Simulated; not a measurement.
# InGaP2: energy over volume and cell shape

A grid of calculations on InGaP2 (R3m, No. 160; 4 atoms in the cell), to see where the energy is lowest and how it rises around there.

Method: DFT PBEsol, scalar-relativistic, plane waves, PAW.

17 further runs of the same task are left out: 17 set aside as unsound or not needed.

### 1 The system as given

It takes space group R3m (No. 160, trigonal). Conventional cell: a = 3.999 Å, b = 3.999 Å, c = 19.687 Å, α = 90.00°, β = 90.00°, γ = 120.00°. In (site symmetry 3m) has 4 P at 2.50 to 2.54 Å as nearest neighbours. Ga (site symmetry 3m) is surrounded by 4 P at 2.35 to 2.42 Å. Around P (site symmetry 3m) lie 1 Ga at 2.35 Å and 3 In at 2.50 Å. P (site symmetry 3m) is surrounded by 3 Ga at 2.42 Å and 1 In at 2.54 Å.

As a file:

```
CELL_PARAMETERS angstrom
1.99964 1.15449 6.56245
-1.99964 1.15449 6.56245
0.00000 -2.30898 6.56245
ATOMIC_POSITIONS crystal
In 0.50072 0.50072 0.50072
Ga 0.00006 0.00006 0.00006
P 0.11936 0.11936 0.11936
P 0.62986 0.62986 0.62986
```

It goes back to an entry of the Materials Project, which need not be the stable form.

This cell was relaxed beforehand with the same method: volume 22.72 Å³/atom, gap on the mesh 0.66 eV.

### 2 Plan of the scan

The energy is mapped over volume and the cell's shape.

The axes are (1) volume per atom: 7 values from 19.09 to 26.36 Å³; (2) c/a of the conventional cell: 7 values from 4.543 to 5.334.

Nothing else is relaxed (fractional coordinates fixed). Energies count from the relaxed crystal. Points are written as (first, second).

Below, 8 of the grid's runs; all are launched alike.

### 3 Grid point (19.09 Å³, 4.543)

input.yaml reads:

```yaml
crystal:
  lattice:
    - [1.9378392926, 1.1188120372, 5.8697152174]
    - [-1.9378392926, 1.1188120372, 5.8697152174]
    - [0.0, -2.2376240746, 5.8697152174]
  atoms:
    - { symbol: In, position: [0.5007151805, 0.5007151805, 0.5007151805] }
    - { symbol: Ga, position: [6.29082e-05, 6.29082e-05, 6.29082e-05] }
    - { symbol: P, position: [0.1193607922, 0.1193607922, 0.1193607922] }
    - { symbol: P, position: [0.6298601191, 0.6298601191, 0.6298601191] }
basis:
  ecutwfc: 420
kpoints:
  mp_grid: { grid: [9, 9, 9] }
hamiltonian:
  xc: pbesol
  pseudopotentials: { kind: paw, paw: { folder: soft_1 } }
scf:
  occupations: { method: gaussian, width: 0.05 }
output:
  forces: true
  stress: true
  eigenvalues: true
  write_density: true
  write_potential: true
  elf: true
  volumetric_format: npy
```

Launch:

```console
dft run input.yaml --threads 1 --pin off --max-ram 2048MiB --backend cpu --events-out ev --progress --plain --runs-dir out
```

What it wrote:

```text
Warning: <dir> the record states the generating functional pbe (its physics header spells it `PBE`), which answers neither for hamiltonian.xc's functional nor for the pbesol family's — results may be inconsistent (PPs are generated against a specific XC)
Warning: <dir> the record states the generating functional pbe (its physics header spells it `PBE`), which answers neither for hamiltonian.xc's functional nor for the pbesol family's — results may be inconsistent (PPs are generated against a specific XC)
Warning: <dir> the record states the generating functional pbe (its physics header spells it `PBE`), which answers neither for hamiltonian.xc's functional nor for the pbesol family's — results may be inconsistent (PPs are generated against a specific XC)
Warning: RAYON_NUM_THREADS=1 ignored (pool sized by the plan → 1); use --threads N
basis.fft_grid_basis auto: the FFT boxes are laid along the combinations [[1, -1, 0], [0, 1, 0], [0, -1, 1]] of the cell's own vectors, 3.876, 6.282 and 3.876 Å long. The dense box has 27×45×27 points. Along the cell's own vectors, as sized, it would have 45×45×45, 2.78 times as many. Of the 6 symmetry operations that the crystal satisfies within crystal.symmetry.tolerance (time reversal apart; of a slab, those that keep its plane) the dense box along the cell's own vectors carries 6, and the one as laid loses 4 of those. basis.fft_grid_basis: typed keeps the cell's own vectors: state it where this run's energies or levels are differenced outside the engine with another run's, or held beside a run that keeps those vectors. Those combinations have planes normal to reciprocal vector 3, as the cell's own vectors have. Each planar average written beside output.write_density, output.write_potential has a row for each plane of the box: 27. The volumetric files lie along those combinations, not along the cell's own vectors: a cube or XSF file states them, and fields.json those of NumPy files.
Engine: dft, x86_64-unknown-linux-gnu
Pseudopotentials: kind: paw
Pseudopotential: In, paw, valence charge 13, recommended cutoff 420 eV (normal), <dir>
Pseudopotential: Ga, paw, valence charge 13, recommended cutoff 420 eV (normal), <dir>
Pseudopotential: P, paw, valence charge 5, recommended cutoff 420 eV (normal), <dir>
Functional definition: PBEsol
  exchange = pbesol_x
  correlation = pbesol_c
Crystal: 4 atoms, lattice volume = 76.356 Å³
Basis set: ecut = 420 eV, 1483 PW (Γ), FFT grids on a1−a2, a2, −a2+a3, exchange–correlation on 54×90×54 points (8 copies of the dense FFT grid, shifted against one another)
Bands: 22, of which v1, the nominal top of the filled ones, is band 18 counted from 1 (17 counted from 0)
Symmetry: 6 space group operations
Space group: R3m (ITA 160), of the structure as read, at distance tolerance 4.2e-5 Å
k-points: 85 of 729 (time reversal used)
Non-local potential: In, projectors of the file, l = 0: 2, l = 1: 2, l = 2: 2, l = 3: 1
Non-local potential: Ga, projectors of the file, l = 0: 2, l = 1: 2, l = 2: 3, l = 3: 1
Non-local potential: P, projectors of the file, l = 0: 2, l = 1: 2, l = 2: 1
PAW form: soft (Blöchl's): semilocal exchange-correlation on the pseudo side does not see the compensation charge
PAW frozen core: In, regenerated for the run's functional, and the local potential with it (the file was generated under x = pbe(κ = 0.804, μ = 0.2195149727645171), c = pbe(β = 0.06672455060314922))
PAW frozen core: Ga, regenerated for the run's functional, and the local potential with it (the file was generated under x = pbe(κ = 0.804, μ = 0.2195149727645171), c = pbe(β = 0.06672455060314922))
PAW frozen core: P, regenerated for the run's functional, and the local potential with it (the file was generated under x = pbe(κ = 0.804, μ = 0.2195149727645171), c = pbe(β = 0.06672455060314922))
PAW one-centre angular grid: In, 590 points (default); XC on 64 Gauss nodes
PAW one-centre angular grid: Ga, 590 points (default); XC on 64 Gauss nodes
PAW one-centre angular grid: P, 110 points (default); XC on 64 Gauss nodes
Initial density: superposition of atomic densities (chi_scale 0.1, normalization cell, long waves kept (reshape's long-wave potential 0.01 eV rms))
Initial wavefunctions: pseudopotential atomic-orbital guess
Functional: x = pbesol(κ = 0.804, μ = 0.12345679012345678), c = pbesol(β = 0.046)
SCF iter   1: F=—  HF=-10749.328113 eV  |F-HF|=—  |Δ(HF+E_count)|=         —  Δρ=4.61e-2  dr2=1.82e0  ethr=3.10e-3  ⟨swp⟩=8.3  Hψ=11304  notcnv=0
preconditioner: auto → Resta (q_TF=auto, 2.407 Å⁻¹)  ε∞=4.3  [insulator: Δε(μ)=1.577 eV  Ē_g=13.935 eV  σ=0.050 eV  W_gap=1.00  n_scr=22 (ndim 8)  ℏωp=25.5 eV  f_vac=0.000  D(μ)=0.00/eV (n_scr^D=0)  ε∞_Penn≈4.3]
SCF iter   2: F=—  HF=-10748.882141 eV  |F-HF|=—  |Δ(HF+E_count)|=   4.46e-1  Δρ=2.55e-2  dr2=4.44e-1  ethr=3.10e-3  ⟨swp⟩=3.4  Hψ=3732  notcnv=0
SCF iter   3: F=—  HF=-10748.798922 eV  |F-HF|=—  |Δ(HF+E_count)|=   8.32e-2  Δρ=5.54e-3  dr2=2.32e-2  ethr=1.23e-3  ⟨swp⟩=3.2  Hψ=3740  notcnv=0
SCF iter   4: F=—  HF=-10748.788175 eV  |F-HF|=—  |Δ(HF+E_count)|=   1.07e-2  Δρ=2.81e-3  dr2=6.38e-3  ethr=6.43e-5  ⟨swp⟩=2.6  Hψ=3818  notcnv=0
SCF iter   5: F=—  HF=-10748.786820 eV  |F-HF|=—  |Δ(HF+E_count)|=   1.36e-3  Δρ=8.67e-4  dr2=7.48e-4  ethr=1.77e-5  ⟨swp⟩=2.0  Hψ=3698  notcnv=0
SCF iter   6: F=—  HF=-10748.787252 eV  |F-HF|=—  |Δ(HF+E_count)|=   4.33e-4  Δρ=2.79e-4  dr2=5.11e-5  ethr=2.08e-6  ⟨swp⟩=3.0  Hψ=3453  notcnv=0
SCF iter   7: F=—  HF=-10748.787288 eV  |F-HF|=—  |Δ(HF+E_count)|=   3.51e-5  Δρ=3.57e-5  dr2=1.09e-6  ethr=1.42e-7  ⟨swp⟩=2.0  Hψ=2931  notcnv=0
SCF iter   8: F=-10748.787289 eV  HF=-10748.787289 eV  |F-HF|=6.35e-8  |Δ(HF+E_count)|=   1.20e-6  Δρ=9.90e-6  dr2=7.63e-8  ethr=2.78e-10  ⟨swp⟩=15.0  Hψ=18529  notcnv=0
SCF 1 converged in 8 iterations: F = -10748.787289 eV  dr2 = 7.63e-8
  Residual-converged pass: ⟨swp⟩=1.1  Hψ=2215  notcnv=0  max |occ|·‖R‖ = 7.0e-9 eV (tolerance 1.0e-8 eV)  dr2=7.63e-8  dr2_onsite=8.22e-8  max |Δocc| = 1.5e-56
SCF converged after 8 iterations
Free energy (F): -10748.787289 eV
Harris-Foulkes:  -10748.787289 eV  (|F-HF|=6.35e-8)
Internal energy: -10748.787289 eV  (E = F + TS)
E sigma→0 (E₀):  -10748.787289 eV
Fermi energy:    9.884311 eV
--- Per-component energies (eV) ---
  E_band       = -46.085540
  E_kinetic    = 482.106329
  E_local      = -2808.834722  (includes V_loc(G=0)·N_el)
  E_nonlocal   = 303.441529
  E_hartree    = 1477.156874
  E_xc         = -354.792320
  E_vxc        = -275.511217  (∫ρ·V_xc dr)
  E_paw        = -7177.730476  (= ΣΔE_a)
  E_vpaw       = -701.599390  (= ΣTr[D̂ρ^β])
  E_aug_tail   = -0.000086  (compensation charges beyond the density's cutoff)
  E_ewald      = -2671.325492
  E_core_change = 1.191075  (= ΣΔE_core)
  E_smearing   = -0.000000  (= −TS)
  E_closure    = -0.000000  (closes the sum)
  Σ components = -10748.787289   (vs F -10748.787289, Δ=0.00e0)
--- Forces (eV/Å), atoms counted from 1 ---
  atom   1  In     0.00000000     0.00000000    -1.60549610
  atom   2  Ga     0.00000000     0.00000000    -2.13567187
  atom   3  P      0.00000000    -0.00000000     1.80271815
  atom   4  P     -0.00000000    -0.00000000     1.93843117
  max |Σ_I F_I| component: 1.87e-5 eV/Å
--- Stress (GPa, compression-positive) ---
       12.449211       0.000000       0.000000
        0.000000      12.449211      -0.000000
        0.000000      -0.000000      37.130367
  P = ⅓ Tr σ = 20.6763 GPa (206.763 kbar)
--- Band table (eV; the first three rows and the last of 85) ---
  k-point 0: bands = ["-5.8394", "-5.6128", "-5.6128", "-5.5324", "-5.5324", "-5.5109", "-5.2213", "-5.2213", "-5.0237", "-5.0237", "-4.0179", "-0.9511", "1.9917", "7.5423", "7.5423", "9.3574", "9.3763", "9.3763", "10.5169", "11.5737", "12.7508", "12.7508"]
  k-point 1: bands = ["-5.8362", "-5.6333", "-5.6079", "-5.5344", "-5.5303", "-5.4919", "-5.2470", "-5.2103", "-5.0319", "-5.0217", "-3.8453", "-0.8706", "2.1168", "6.6087", "7.3764", "8.2702", "8.9782", "9.1254", "11.2280", "12.3153", "12.9247", "13.2611"]
  k-point 2: bands = ["-5.8291", "-5.6725", "-5.5960", "-5.5392", "-5.5244", "-5.4592", "-5.2937", "-5.1861", "-5.0519", "-5.0124", "-3.3617", "-0.6668", "2.4119", "5.2437", "6.5788", "7.0262", "8.2256", "8.2787", "11.5290", "12.5653", "13.8282", "14.2271"]
  k-point 84: bands = ["-5.8163", "-5.6430", "-5.6005", "-5.5353", "-5.5266", "-5.5106", "-5.2480", "-5.2207", "-5.0348", "-5.0236", "-2.9842", "-2.6423", "5.1625", "5.7513", "7.0301", "7.5365", "8.1432", "8.6228", "11.3924", "12.4585", "13.1243", "13.7197"]
```

Wall time 7.2 s (1 thread of AMD EPYC 9R45 (Zen 5), shared host); peak memory 0.5 GiB.

Axes a, b and c in the maps are those of this run's conventional cell (a, b, c = 3.876, 3.876, 17.609 Å).

Density in a lattice plane of the grid's cell (edges 3.88 and 17.61 Å, at 0.000 of the third edge), which holds In and Ga and P.

Ten even steps from '0' (0.02 e/Å³) to '9' (50.88 e/Å³):
```
000000
000000
000000
000000
000000
000000
000000
000000
000000
200000
000000
000000
000000
000000
000000
000000
000000
000000
000000
900000
```
Columns run along the first of these edges and rows up along the second, over one cell in 6 and 20 even steps from the bottom left corner. Atoms in the plane (fractional): In at (1.00, 0.50), Ga at (1.00, 0.00), P at (0.00, 0.12), P at (1.00, 0.63).

ELF in the same plane.

Values, 12 rows by 6 columns:
```
0.16 0.17 0.32 0.43 0.32 0.17
0.03 0.15 0.32 0.30 0.32 0.15
0.02 0.06 0.38 0.60 0.38 0.06
0.62 0.83 0.51 0.23 0.51 0.83
0.87 0.76 0.33 0.06 0.33 0.76
0.00 0.14 0.33 0.54 0.33 0.14
0.18 0.19 0.38 0.47 0.38 0.19
0.02 0.14 0.50 0.57 0.50 0.14
0.01 0.05 0.32 0.52 0.32 0.05
0.70 0.77 0.34 0.23 0.34 0.77
0.77 0.77 0.38 0.07 0.38 0.77
0.42 0.16 0.50 0.60 0.50 0.16
```
Columns run along the first of these edges and rows up along the second, over one cell in 6 and 12 even steps from the bottom left corner. Atoms in the plane (fractional): In at (1.00, 0.50), Ga at (1.00, 0.00), P at (0.00, 0.12), P at (1.00, 0.63).

Both are smooth fields of the valence electrons: close to the nuclei they are not physical.

The highest ELF values outside the cores: 0.91 on the P–Ga line, 0.8 Å from P; 0.89 on the P–In line, 0.8 Å from P; 0.89 in the shell around P, 0.7 Å from P.

On the map this point reads 264 meV/atom.

### 4 The run at (26.36 Å³, 4.543)

Changes to input.yaml since step 3:

```diff
@@ -2,5 +2,5 @@
   lattice:
-    - [1.9378392926, 1.1188120372, 5.8697152174]
-    - [-1.9378392926, 1.1188120372, 5.8697152174]
-    - [0.0, -2.2376240746, 5.8697152174]
+    - [2.1579629898, 1.2459005129, 6.5364698961]
+    - [-2.1579629898, 1.2459005129, 6.5364698961]
+    - [0.0, -2.4918010262, 6.536469896]
   atoms:
@@ -23,5 +23 @@
   eigenvalues: true
-  write_density: true
-  write_potential: true
-  elf: true
-  volumetric_format: npy
```

Launch:

```console
dft run input.yaml --threads 1 --pin off --max-ram 2048MiB --backend cpu --events-out ev --progress --plain --runs-dir out
```

What it wrote (excerpt; [...] marks lines left out):

```text
[...]
SCF converged after 9 iterations
Free energy (F): -10749.305620 eV
[...]
E sigma→0 (E₀):  -10749.305613 eV
Entropy (-TS):   -0.000014 eV (-0.004 meV/atom)
Fermi energy:    5.316387 eV
[...]
--- Forces (eV/Å), atoms counted from 1 ---
  atom   1  In     0.00000000     0.00000000    -0.66405543
  atom   2  Ga     0.00000000     0.00000000    -0.30480135
  atom   3  P      0.00000000    -0.00000000     0.63748191
  atom   4  P      0.00000000    -0.00000000     0.33137027
[...]
--- Stress (GPa, compression-positive) ---
       -9.810107       0.000000       0.000000
        0.000000      -9.810107      -0.000000
        0.000000      -0.000000      -1.805305
  P = ⅓ Tr σ = -7.1418 GPa (-71.418 kbar)
--- Band table (eV; the first three rows and the last of 85) ---
  k-point 0: bands = ["-9.3069", "-9.2406", "-9.2406", "-9.2051", "-9.2051", "-8.7567", "-8.6606", "-8.6606", "-8.5804", "-8.5804", "-5.8416", "-4.0307", "-0.4442", "4.0533", "4.0533", "4.7780", "5.2392", "5.2392", "5.3830", "6.1561", "8.7707", "8.7707"]
[...]
```

It took 6.3 s on 1 thread of AMD EPYC 9R45 (Zen 5), shared host; peak memory 0.51 GiB.

On the map this point reads 134 meV/atom.

### 5 Grid point (19.09 Å³, 5.334)

Changes to input.yaml since step 4:

```diff
@@ -2,5 +2,5 @@
   lattice:
-    - [2.1579629898, 1.2459005129, 6.5364698961]
-    - [-2.1579629898, 1.2459005129, 6.5364698961]
-    - [0.0, -2.4918010262, 6.536469896]
+    - [1.8369942112, 1.0605891022, 6.5318615498]
+    - [-1.8369942112, 1.0605891022, 6.5318615498]
+    - [0.0, -2.1211782047, 6.5318615497]
   atoms:
```

Launch:

```console
dft run input.yaml --threads 1 --pin off --max-ram 2048MiB --backend cpu --events-out ev --progress --plain --runs-dir out
```

What it wrote (excerpt; [...] marks lines left out):

```text
Warning: <dir> the record states the generating functional pbe (its physics header spells it `PBE`), which answers neither for hamiltonian.xc's functional nor for the pbesol family's — results may be inconsistent (PPs are generated against a specific XC)
[...]
Warning: RAYON_NUM_THREADS=1 ignored (pool sized by the plan → 1); use --threads N
[...]
Pseudopotentials: kind: paw
Pseudopotential: In, paw, valence charge 13, recommended cutoff 420 eV (normal), <dir>
Pseudopotential: Ga, paw, valence charge 13, recommended cutoff 420 eV (normal), <dir>
Pseudopotential: P, paw, valence charge 5, recommended cutoff 420 eV (normal), <dir>
Functional definition: PBEsol
[...]
Crystal: 4 atoms, lattice volume = 76.356 Å³
Basis set: ecut = 420 eV, 1497 PW (Γ), FFT grids on a1−a3, a2−a3, a3, exchange–correlation on 50×50×96 points (8 copies of the dense FFT grid, shifted against one another)
Bands: 22, of which v1, the nominal top of the filled ones, is band 18 counted from 1 (17 counted from 0)
Symmetry: 6 space group operations
Space group: R3m (ITA 160), of the structure as read, at distance tolerance 4.2e-5 Å
k-points: 85 of 729 (time reversal used)
[...]
SCF iter   1: F=—  HF=-10749.401934 eV  |F-HF|=—  |Δ(HF+E_count)|=         —  Δρ=4.60e-2  dr2=1.83e0  ethr=3.10e-3  ⟨swp⟩=8.1  Hψ=11089  notcnv=0
[...]
SCF iter   8: F=-10748.861165 eV  HF=-10748.861165 eV  |F-HF|=6.46e-8  |Δ(HF+E_count)|=   1.02e-6  Δρ=9.54e-6  dr2=5.75e-8  ethr=2.78e-10  ⟨swp⟩=7.5  Hψ=11780  notcnv=0
[...]
SCF converged after 8 iterations
Free energy (F): -10748.861165 eV
[...]
E sigma→0 (E₀):  -10748.861165 eV
Fermi energy:    10.065305 eV
[...]
--- Forces (eV/Å), atoms counted from 1 ---
  atom   1  In    -0.00000000    -0.00000000     1.75029491
  atom   2  Ga    -0.00000000    -0.00000000     0.84514828
  atom   3  P      0.00000000     0.00000000    -1.70894785
  atom   4  P      0.00000000     0.00000000    -0.88651091
[...]
--- Stress (GPa, compression-positive) ---
       26.297911       0.000000      -0.000000
        0.000000      26.297911       0.000000
       -0.000000       0.000000       7.546654
  P = ⅓ Tr σ = 20.0475 GPa (200.475 kbar)
--- Band table (eV; the first three rows and the last of 85) ---
[... band rows left out ...]
[...]
```

Run time: 6.8 s. Hardware: 1 thread of AMD EPYC 9R45 (Zen 5), shared host; peak memory 0.49 GiB.

That is 246 meV/atom from the zero.

### 6 The run at (26.36 Å³, 5.056)

Changes to input.yaml since step 5:

```diff
@@ -2,5 +2,5 @@
   lattice:
-    - [1.8369942112, 1.0605891022, 6.5318615498]
-    - [-1.8369942112, 1.0605891022, 6.5318615498]
-    - [0.0, -2.1211782047, 6.5318615497]
+    - [2.082422997, 1.2022874777, 7.01929261]
+    - [-2.082422997, 1.2022874777, 7.01929261]
+    - [0.0, -2.4045749558, 7.0192926099]
   atoms:
```

Launch:

```console
dft run input.yaml --threads 1 --pin off --max-ram 2048MiB --backend cpu --events-out ev --progress --plain --runs-dir out
```

What it wrote (excerpt; [...] marks lines left out):

```text
[...]
SCF converged after 9 iterations
Free energy (F): -10749.416795 eV
[...]
E sigma→0 (E₀):  -10749.416727 eV
Entropy (-TS):   -0.000136 eV (-0.034 meV/atom)
Fermi energy:    5.362410 eV
[...]
--- Forces (eV/Å), atoms counted from 1 ---
  atom   1  In     0.00000000     0.00000000    -0.10476556
  atom   2  Ga     0.00000000    -0.00000000     0.23564981
  atom   3  P      0.00000000    -0.00000000     0.03405262
  atom   4  P      0.00000000     0.00000000    -0.16494672
[...]
--- Stress (GPa, compression-positive) ---
       -6.887122       0.000000       0.000000
        0.000000      -6.887122       0.000000
        0.000000       0.000000      -9.552244
  P = ⅓ Tr σ = -7.7755 GPa (-77.755 kbar)
--- Band table (eV; the first three rows and the last of 85) ---
  k-point 0: bands = ["-9.2811", "-9.2493", "-9.2493", "-9.2068", "-9.2068", "-8.6737", "-8.6524", "-8.6524", "-8.5493", "-8.5493", "-5.8288", "-4.4408", "-0.2859", "4.3605", "4.3605", "5.0759", "5.1434", "5.3440", "5.3440", "6.5960", "8.9347", "9.1299"]
[...]
```

Wall time 6.8 s (1 thread of AMD EPYC 9R45 (Zen 5), shared host); peak memory 0.5 GiB.

Energy on the map's scale: 107 meV/atom.

### 7 Point (22.72 Å³, 5.056)

Changes to input.yaml since step 6:

```diff
@@ -2,5 +2,5 @@
   lattice:
-    - [2.082422997, 1.2022874777, 7.01929261]
-    - [-2.082422997, 1.2022874777, 7.01929261]
-    - [0.0, -2.4045749558, 7.0192926099]
+    - [1.9818989961, 1.1442499188, 6.6804530095]
+    - [-1.9818989961, 1.1442499188, 6.6804530095]
+    - [0.0, -2.2884998379, 6.6804530095]
   atoms:
```

Launch:

```console
dft run input.yaml --threads 1 --pin off --max-ram 2048MiB --backend cpu --events-out ev --progress --plain --runs-dir out
```

What it wrote (excerpt; [...] marks lines left out):

```text
[...]
SCF converged after 8 iterations
Free energy (F): -10749.823001 eV
[...]
E sigma→0 (E₀):  -10749.823001 eV
Fermi energy:    7.421131 eV
[...]
--- Forces (eV/Å), atoms counted from 1 ---
  atom   1  In     0.00000000    -0.00000000     0.24109228
  atom   2  Ga     0.00000000    -0.00000000     0.20647264
  atom   3  P      0.00000000     0.00000000    -0.25612021
  atom   4  P      0.00000000     0.00000000    -0.19147010
[...]
--- Stress (GPa, compression-positive) ---
        1.359486       0.000000       0.000000
       -0.000000       1.359486       0.000000
        0.000000       0.000000      -2.646167
  P = ⅓ Tr σ = 0.0243 GPa (0.243 kbar)
--- Band table (eV; the first three rows and the last of 85) ---
  k-point 0: bands = ["-7.7326", "-7.6786", "-7.6786", "-7.6079", "-7.6079", "-7.2069", "-7.1579", "-7.1579", "-6.9918", "-6.9918", "-5.0604", "-3.2600", "0.7134", "5.8991", "5.8991", "6.7977", "7.1053", "7.1053", "7.7343", "8.7843", "10.6704", "10.8758"]
[...]
```

Wall time 7.5 s (1 thread of AMD EPYC 9R45 (Zen 5), shared host); peak memory 0.49 GiB.

That is 5 meV/atom from the zero.

### 8 The run at (20.30 Å³, 5.334)

Changes to input.yaml since step 7:

```diff
@@ -2,5 +2,5 @@
   lattice:
-    - [1.9818989961, 1.1442499188, 6.6804530095]
-    - [-1.9818989961, 1.1442499188, 6.6804530095]
-    - [0.0, -2.2884998379, 6.6804530095]
+    - [1.8750774264, 1.0825764568, 6.6672753076]
+    - [-1.8750774264, 1.0825764568, 6.6672753076]
+    - [0.0, -2.1651529139, 6.6672753076]
   atoms:
```

Launch:

```console
dft run input.yaml --threads 1 --pin off --max-ram 2048MiB --backend cpu --events-out ev --progress --plain --runs-dir out
```

What it wrote (excerpt; [...] marks lines left out):

```text
[...]
SCF converged after 8 iterations
Free energy (F): -10749.333236 eV
[...]
E sigma→0 (E₀):  -10749.333236 eV
Fermi energy:    9.203687 eV
[...]
--- Forces (eV/Å), atoms counted from 1 ---
  atom   1  In     0.00000000    -0.00000000     1.28822994
  atom   2  Ga     0.00000000    -0.00000000     0.70206132
  atom   3  P      0.00000000     0.00000000    -1.28024748
  atom   4  P      0.00000000     0.00000000    -0.71006731
[...]
--- Stress (GPa, compression-positive) ---
       16.800162       0.000000      -0.000000
        0.000000      16.800162       0.000000
       -0.000000       0.000000       1.122789
  P = ⅓ Tr σ = 11.5744 GPa (115.744 kbar)
--- Band table (eV; the first three rows and the last of 85) ---
  k-point 0: bands = ["-6.4595", "-6.3989", "-6.3989", "-6.2862", "-6.2862", "-6.0160", "-5.9767", "-5.9767", "-5.7235", "-5.7235", "-4.4210", "-2.5323", "1.6011", "7.4769", "7.4769", "8.1148", "8.7885", "8.7885", "9.7320", "10.8045", "12.1644", "12.5915"]
[...]
```

Run time: 7 s. Hardware: 1 thread of AMD EPYC 9R45 (Zen 5), shared host; peak memory 0.51 GiB.

Energy on the map's scale: 128 meV/atom.

(Continued in part 2 of 2.)
